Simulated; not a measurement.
Set up this calculation, as the native input.

```
Task                : band structure
Functional          : LDA
Potentials or basis : all-electron LAPW, relativistic spinors
Cutoff              : 289 eV (chosen from the basis error)
Basis error allowed : 0.001 eV/atom
k mesh              : 7 × 7 × 5
Occupations         : fermi-dirac, width 0.05 eV
Spin                : non-collinear spin, ferromagnetic start, spin-orbit coupling
Starting moments    : [[0.0, 0.0, 0.0], [0.0, 0.0, 2.0]] μB
```

VPt:

```xyz
2
Lattice="2.6941 0.0000 0.0000 0.0000 2.6941 0.0000 0.0000 0.0000 3.8800" Properties=species:S:1:pos:R:3 pbc="T T T"
Pt    0.0000    0.0000    0.0000
V     1.3470    1.3470    1.9400
```

These files were run (other wordings do the same):

input.yaml

```yaml
crystal:
  lattice:
    - [2.6940768363, 0.0, 0.0]
    - [0.0, 2.6940768363, 0.0]
    - [0.0, 0.0, 3.88]
  atoms:
    - { symbol: Pt, position: [0.0, 0.0, 0.0] }
    - { symbol: V, position: [0.5, 0.5, 0.5], spin: 2.0, spin_axis: [0.0, 0.0, 1.0] }
kpoints:
  mp_grid: { grid: [7, 7, 5] }
  band_path:
    path:
      - [0.0, 0.0, 0.0]
      - [0.0, 0.5, 0.0]
      - [0.5, 0.5, 0.0]
      - [0.0, 0.0, 0.0]
      - [0.0, 0.0, 0.5]
      - [0.0, 0.5, 0.5]
      - [0.5, 0.5, 0.5]
      - [0.0, 0.0, 0.5]
    npoints: 12
scf:
  occupations: { method: fermi_dirac, width: 0.05 }
hamiltonian:
  xc: lda
  pseudopotentials: { kind: all_electron, lapw: { basis_error: 0.001 } }
magnetization:
  noncollinear: true
  spin_orbit: true
output:
  forces: true
  stress: true
  eigenvalues: true
```

Potentials or basis: all-electron LAPW, relativistic spinors.

The run is started by

```console
$ dft run input.yaml --threads 2 --pin off --max-ram 6144MiB --backend cpu --events-out ev --progress --plain --runs-dir out
```

It gave:

```yaml
Pressure: -11.8 GPa
Band_gap_along_the_path: none (metal or under the smearing width)
Net_moment: 0.00 μB per cell
Absolute_moment: 0.00 μB per cell
```

Caveat: the k mesh is thin for a metal, which can move the energy by tens of meV per atom; the magnetic state may not be the lowest; the starting moments weren't kept.

Run time: 2.6 min on 2 threads of Arm Neoverse V1 (shared host), peak memory 0.79 GiB.
